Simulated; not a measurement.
# Zr5Sb3: one candidate structure

Where does Zr5Sb3 go from the start given, structure listed in a database for this formula (P6_3/mcm, No. 193)?

Method: DFT r2SCAN, scalar-relativistic, plane waves, PAW.

### Step 1. The starting structure

The structure is hexagonal, space group P6_3/mcm (No. 193). Conventional cell: a = 8.495 Å, b = 8.495 Å, c = 5.781 Å, α = 90.00°, β = 90.00°, γ = 120.00°. Around Zr (site symmetry m2m) lie 5 Sb at 2.89 to 3.10 Å. Zr (site symmetry 32) has 2 Zr at 2.89 Å and 6 Sb at 3.01 Å as nearest neighbours. Sb (site symmetry m2m) has 9 Zr at 2.89 to 3.10 Å as nearest neighbours.

Coordinates:

```xyz
16
Lattice="8.4955 0.0000 0.0000 -4.2477 7.3573 0.0000 0.0000 0.0000 5.7813" Properties=species:S:1:pos:R:3 pbc="T T T"
Zr    2.1649    0.0000    1.4453
Zr    1.0825    1.8749    4.3360
Zr   -3.1653    5.4824    4.3360
Zr   -1.0825    1.8749    1.4453
Zr    3.1653    5.4824    1.4453
Zr    6.3305    0.0000    4.3360
Zr    0.0000    4.9049    0.0000
Zr    4.2477    2.4524    2.8907
Zr    4.2477    2.4524    0.0000
Zr    0.0000    4.9049    2.8907
Sb    5.2123    0.0000    1.4453
Sb    2.6062    4.5140    4.3360
Sb   -1.6416    2.8433    4.3360
Sb   -2.6062    4.5140    1.4453
Sb    1.6416    2.8433    1.4453
Sb    3.2831    0.0000    4.3360
```

### Step 2. A first look at the start

File input.yaml:

```yaml
crystal:
  lattice:
    - [8.4954633485, 0.0, 0.0]
    - [-4.2477316742, 7.3572870767, 0.0]
    - [0.0, 0.0, 5.78132546]
  atoms:
    - { symbol: Zr, position: [0.25483397, 0.0, 0.25] }
    - { symbol: Zr, position: [0.25483397, 0.25483397, 0.75] }
    - { symbol: Zr, position: [0.0, 0.74516603, 0.75] }
    - { symbol: Zr, position: [0.0, 0.25483397, 0.25] }
    - { symbol: Zr, position: [0.74516603, 0.74516603, 0.25] }
    - { symbol: Zr, position: [0.74516603, 0.0, 0.75] }
    - { symbol: Zr, position: [0.33333333, 0.66666667, 0.0] }
    - { symbol: Zr, position: [0.66666667, 0.33333333, 0.5] }
    - { symbol: Zr, position: [0.66666667, 0.33333333, 0.0] }
    - { symbol: Zr, position: [0.33333333, 0.66666667, 0.5] }
    - { symbol: Sb, position: [0.61354407, 0.0, 0.25] }
    - { symbol: Sb, position: [0.61354407, 0.61354407, 0.75] }
    - { symbol: Sb, position: [0.0, 0.38645593, 0.75] }
    - { symbol: Sb, position: [0.0, 0.61354407, 0.25] }
    - { symbol: Sb, position: [0.38645593, 0.38645593, 0.25] }
    - { symbol: Sb, position: [0.38645593, 0.0, 0.75] }
basis:
  ecutwfc: 500
kpoints:
  mp_grid: { grid: [3, 3, 4] }
hamiltonian:
  xc: r2scan
scf:
  occupations: { method: gaussian, width: 0.1 }
  lower_state_search: "off"
output:
  forces: true
  stress: true
  eigenvalues: true
```

Run with:

```console
$ dft run input.yaml --threads 4 --pin off --max-ram 10240MiB --backend cpu --events-out ev --progress --plain --runs-dir out
```

Log:

```text
[... 37 lines left out ...]
SCF 1 converged in 9 iterations: F = -80957.448565 eV  dr2 = 1.36e-8
SCF converged after 9 iterations
Free energy (F): -80957.448565 eV
Harris-Foulkes:  -80957.448565 eV  (|F-HF|=7.92e-9)
Internal energy: -80957.353156 eV  (E = F + TS)
E sigma→0 (E₀):  -80957.400860 eV
Entropy (-TS):   -0.095409 eV (-5.963 meV/atom)
Fermi energy:    14.782057 eV
--- Per-component energies (eV) ---
  E_band       = -1709.060944
  E_kinetic    = 4578.496901
  E_local      = -15071.836057  (includes V_loc(G=0)·N_el)
  E_nonlocal   = 2990.270034
  E_hartree    = 6123.650163
  E_xc         = -2328.178892
  E_vxc        = -2736.817518  (∫ρ·V_xc dr)
  E_paw        = -57339.833382  (= ΣΔE_a)
  E_vpaw       = -3881.949357  (= ΣTr[D̂ρ^β])
  E_aug_tail   = 0.000093  (compensation charges beyond the density's cutoff)
  E_vtau       = 165.479651  (kinetic-family band-sum trace: ∫τ·v_τ [+ j·A + Jᵃ·Aᵃ] dr)
  E_ewald      = -19911.310821
  E_core_change = 1.388805  (= ΣΔE_core)
  E_smearing   = -0.095409  (= −TS)
  E_closure    = -0.000000  (closes the sum)
  Σ components = -80957.448565   (vs F -80957.448565, Δ=0.00e0)
--- Forces (eV/Å), atoms counted from 1 ---
  atom   1  Zr     0.02280001    -0.00000000     0.00000000
  atom   2  Zr     0.01140000     0.01974539     0.00000000
  atom   3  Zr     0.01140000    -0.01974539     0.00000000
  atom   4  Zr    -0.01140000     0.01974539     0.00000000
  atom   5  Zr    -0.01140000    -0.01974539     0.00000000
  atom   6  Zr    -0.02280001     0.00000000     0.00000000
  atom   7  Zr     0.00000000     0.00000000    -0.00000000
  atom   8  Zr    -0.00000000    -0.00000000    -0.00000000
  atom   9  Zr    -0.00000000    -0.00000000     0.00000000
  atom  10  Zr     0.00000000     0.00000000     0.00000000
  atom  11  Sb     0.01845678    -0.00000000     0.00000000
  atom  12  Sb     0.00922839     0.01598404     0.00000000
  atom  13  Sb     0.00922839    -0.01598404     0.00000000
  atom  14  Sb    -0.00922839     0.01598404     0.00000000
  atom  15  Sb    -0.00922839    -0.01598404     0.00000000
  atom  16  Sb    -0.01845678     0.00000000     0.00000000
  max |Σ_I F_I| component: 7.52e-18 eV/Å
--- Stress (GPa, compression-positive) ---
       -0.193275      -0.000000       0.000000
       -0.000000      -0.193275       0.000000
        0.000000       0.000000      -0.370791
  P = ⅓ Tr σ = -0.2524 GPa (-2.524 kbar)
--- Band table (eV; the first three rows and the last of 9) ---
  k-point 0: bands = ["-36.3797", "-36.3679", "-36.3679", "-36.3566", "-36.3566", "-36.3559", "-35.8269", "-35.8266", "-35.6612", "-35.6612", "-15.2970", "-15.2970", "-15.2870", "-15.2870", "-15.2865", "-15.2839", "-15.2792", "-15.2792", "-15.2767", "-15.2741", "-15.2739", "-15.2739", "-15.2704", "-15.2686", "-15.2686", "-15.2588", "-15.2533", "-15.2533", "-15.2515", "-15.2515", "-15.2469", "-15.2425", "-15.2425", "-15.2417", "-15.2388", "-15.2388", "-15.2276", "-15.2264", "-15.2264", "-15.2260", "-13.8554", "-13.8268", "-13.7994", "-13.7811", "-13.7811", "-13.7747", "-13.7349", "-13.7349", "-13.7205", "-13.7205", "-13.7136", "-13.6767", "-13.6767", "-13.6726", "-13.6700", "-13.6700", "-13.6509", "-13.6509", "-13.5956", "-13.5714", "-13.2536", "-13.2536", "-13.2475", "-13.2475", "-13.0999", "-13.0999", "-13.0815", "-13.0815", "-12.4777", "-12.4707", "2.5769", "3.7765", "3.7765", "4.6642", "4.6642", "4.9389", "8.6930", "9.1372", "9.8289", "9.8289", "9.9738", "10.1408", "10.1408", "10.2132", "10.2132", "10.7585", "10.7585", "11.7796", "11.7796", "11.9680", "11.9680", "12.0250", "12.4085", "12.6740", "12.7898", "12.8632", "12.8632", "12.9508", "13.3999", "13.4760", "13.5237", "13.5237", "14.0261", "14.5990", "14.5990", "14.8117", "14.8117", "14.9380", "15.0717", "15.0717", "15.9525", "16.4856", "16.4856", "16.5800", "16.5800", "16.7243", "16.9438", "17.0024", "17.0024", "17.1637", "17.1637", "17.2354", "17.2354", "17.5027", "17.7298", "17.7565"]
  k-point 1: bands = ["-36.3762", "-36.3662", "-36.3662", "-36.3594", "-36.3582", "-36.3582", "-35.8030", "-35.8029", "-35.6859", "-35.6859", "-15.2979", "-15.2979", "-15.2942", "-15.2942", "-15.2857", "-15.2839", "-15.2818", "-15.2818", "-15.2811", "-15.2792", "-15.2792", "-15.2776", "-15.2619", "-15.2596", "-15.2596", "-15.2570", "-15.2520", "-15.2520", "-15.2489", "-15.2486", "-15.2486", "-15.2426", "-15.2426", "-15.2372", "-15.2327", "-15.2327", "-15.2316", "-15.2298", "-15.2298", "-15.2230", "-13.8174", "-13.8174", "-13.7874", "-13.7757", "-13.7726", "-13.7726", "-13.7398", "-13.7392", "-13.7038", "-13.6824", "-13.6824", "-13.6715", "-13.6715", "-13.6673", "-13.6673", "-13.6185", "-13.6156", "-13.6156", "-13.5768", "-13.5187", "-13.2314", "-13.2314", "-13.2299", "-13.2299", "-13.1238", "-13.1238", "-13.1076", "-13.1076", "-12.6847", "-12.6775", "2.8593", "3.9396", "3.9396", "4.4922", "4.6028", "4.6028", "9.0500", "9.2026", "9.2026", "9.5572", "9.9131", "9.9131", "10.2743", "10.8363", "10.8363", "10.9582", "10.9582", "11.1976", "11.8333", "11.8333", "11.8639", "11.8639", "12.1611", "12.2360", "12.9950", "12.9950", "13.0133", "13.2443", "13.4908", "13.4908", "13.8471", "13.8942", "13.9157", "14.6617", "14.6617", "14.7993", "14.7993", "15.1576", "15.4084", "15.4084", "16.2227", "16.2227", "16.3847", "16.3847", "16.4625", "16.5480", "16.7344", "16.7921", "16.7921", "17.0482", "17.0482", "17.2745", "17.2995", "17.5156", "17.5156", "17.5848"]
  k-point 2: bands = ["-36.3677", "-36.3677", "-36.3622", "-36.3622", "-36.3622", "-36.3622", "-35.7449", "-35.7449", "-35.7448", "-35.7448", "-15.2991", "-15.2991", "-15.2991", "-15.2991", "-15.2844", "-15.2844", "-15.2842", "-15.2842", "-15.2842", "-15.2842", "-15.2839", "-15.2839", "-15.2531", "-15.2531", "-15.2480", "-15.2480", "-15.2480", "-15.2480", "-15.2455", "-15.2455", "-15.2455", "-15.2455", "-15.2423", "-15.2423", "-15.2326", "-15.2326", "-15.2326", "-15.2326", "-15.2282", "-15.2282", "-13.8203", "-13.8203", "-13.8203", "-13.8203", "-13.7758", "-13.7758", "-13.6870", "-13.6870", "-13.6752", "-13.6752", "-13.6745", "-13.6745", "-13.6745", "-13.6745", "-13.6148", "-13.6148", "-13.6148", "-13.6148", "-13.1898", "-13.1898", "-13.1898", "-13.1898", "-13.1617", "-13.1617", "-13.1617", "-13.1617", "-13.1576", "-13.1576", "-13.1471", "-13.1471", "3.6031", "3.6031", "4.3170", "4.3170", "4.3170", "4.3170", "9.2978", "9.2978", "9.2978", "9.2978", "9.9659", "9.9659", "10.4657", "10.4657", "11.0005", "11.0005", "11.0005", "11.0005", "11.5810", "11.5810", "12.0135", "12.0135", "12.0135", "12.0135", "13.1580", "13.1580", "13.2751", "13.2751", "13.2751", "13.2751", "14.6070", "14.6070", "14.7048", "14.7048", "14.7048", "14.7048", "15.0118", "15.0118", "16.1008", "16.1008", "16.1008", "16.1008", "16.4522", "16.4522", "16.5421", "16.5421", "16.5421", "16.5421", "16.5948", "16.5948", "16.6961", "16.6961", "16.6961", "16.6961", "17.3591", "17.3591"]
  k-point 8: bands = ["-36.3673", "-36.3673", "-36.3624", "-36.3624", "-36.3624", "-36.3624", "-35.7448", "-35.7448", "-35.7448", "-35.7448", "-15.3024", "-15.3024", "-15.2962", "-15.2962", "-15.2962", "-15.2962", "-15.2881", "-15.2881", "-15.2660", "-15.2660", "-15.2660", "-15.2660", "-15.2581", "-15.2581", "-15.2546", "-15.2546", "-15.2546", "-15.2546", "-15.2483", "-15.2483", "-15.2420", "-15.2420", "-15.2420", "-15.2420", "-15.2340", "-15.2340", "-15.2303", "-15.2303", "-15.2303", "-15.2303", "-13.8144", "-13.8144", "-13.8144", "-13.8144", "-13.7733", "-13.7733", "-13.6851", "-13.6851", "-13.6851", "-13.6851", "-13.6777", "-13.6777", "-13.6743", "-13.6743", "-13.6232", "-13.6232", "-13.6232", "-13.6232", "-13.1829", "-13.1829", "-13.1724", "-13.1724", "-13.1724", "-13.1724", "-13.1609", "-13.1609", "-13.1536", "-13.1536", "-13.1536", "-13.1536", "4.0483", "4.0483", "4.0483", "4.0483", "4.0936", "4.0936", "9.1902", "9.1902", "9.3936", "9.3936", "9.3936", "9.3936", "10.9395", "10.9395", "10.9395", "10.9395", "11.1366", "11.1366", "11.9836", "11.9836", "11.9836", "11.9836", "12.2503", "12.2503", "13.4729", "13.4729", "13.5377", "13.5377", "13.5377", "13.5377", "13.9018", "13.9018", "14.7661", "14.7661", "14.7661", "14.7661", "15.0296", "15.0296", "15.6453", "15.6453", "15.7650", "15.7650", "15.7650", "15.7650", "15.7951", "15.7951", "16.2266", "16.2266", "16.2266", "16.2266", "16.8492", "16.8492", "16.8492", "16.8492", "17.8000", "17.8000"]
```

Wall time 27 s (4 threads of AMD EPYC 7R43 (Zen 3), shared host); peak memory 2.3 GiB.

Read-out: pressure -0.3 GPa, largest force 0.02 eV/Å, gap on this mesh none (metal). By this gap the next run takes a mesh of 6×6×8.

(Continued in part 2 of 2.)
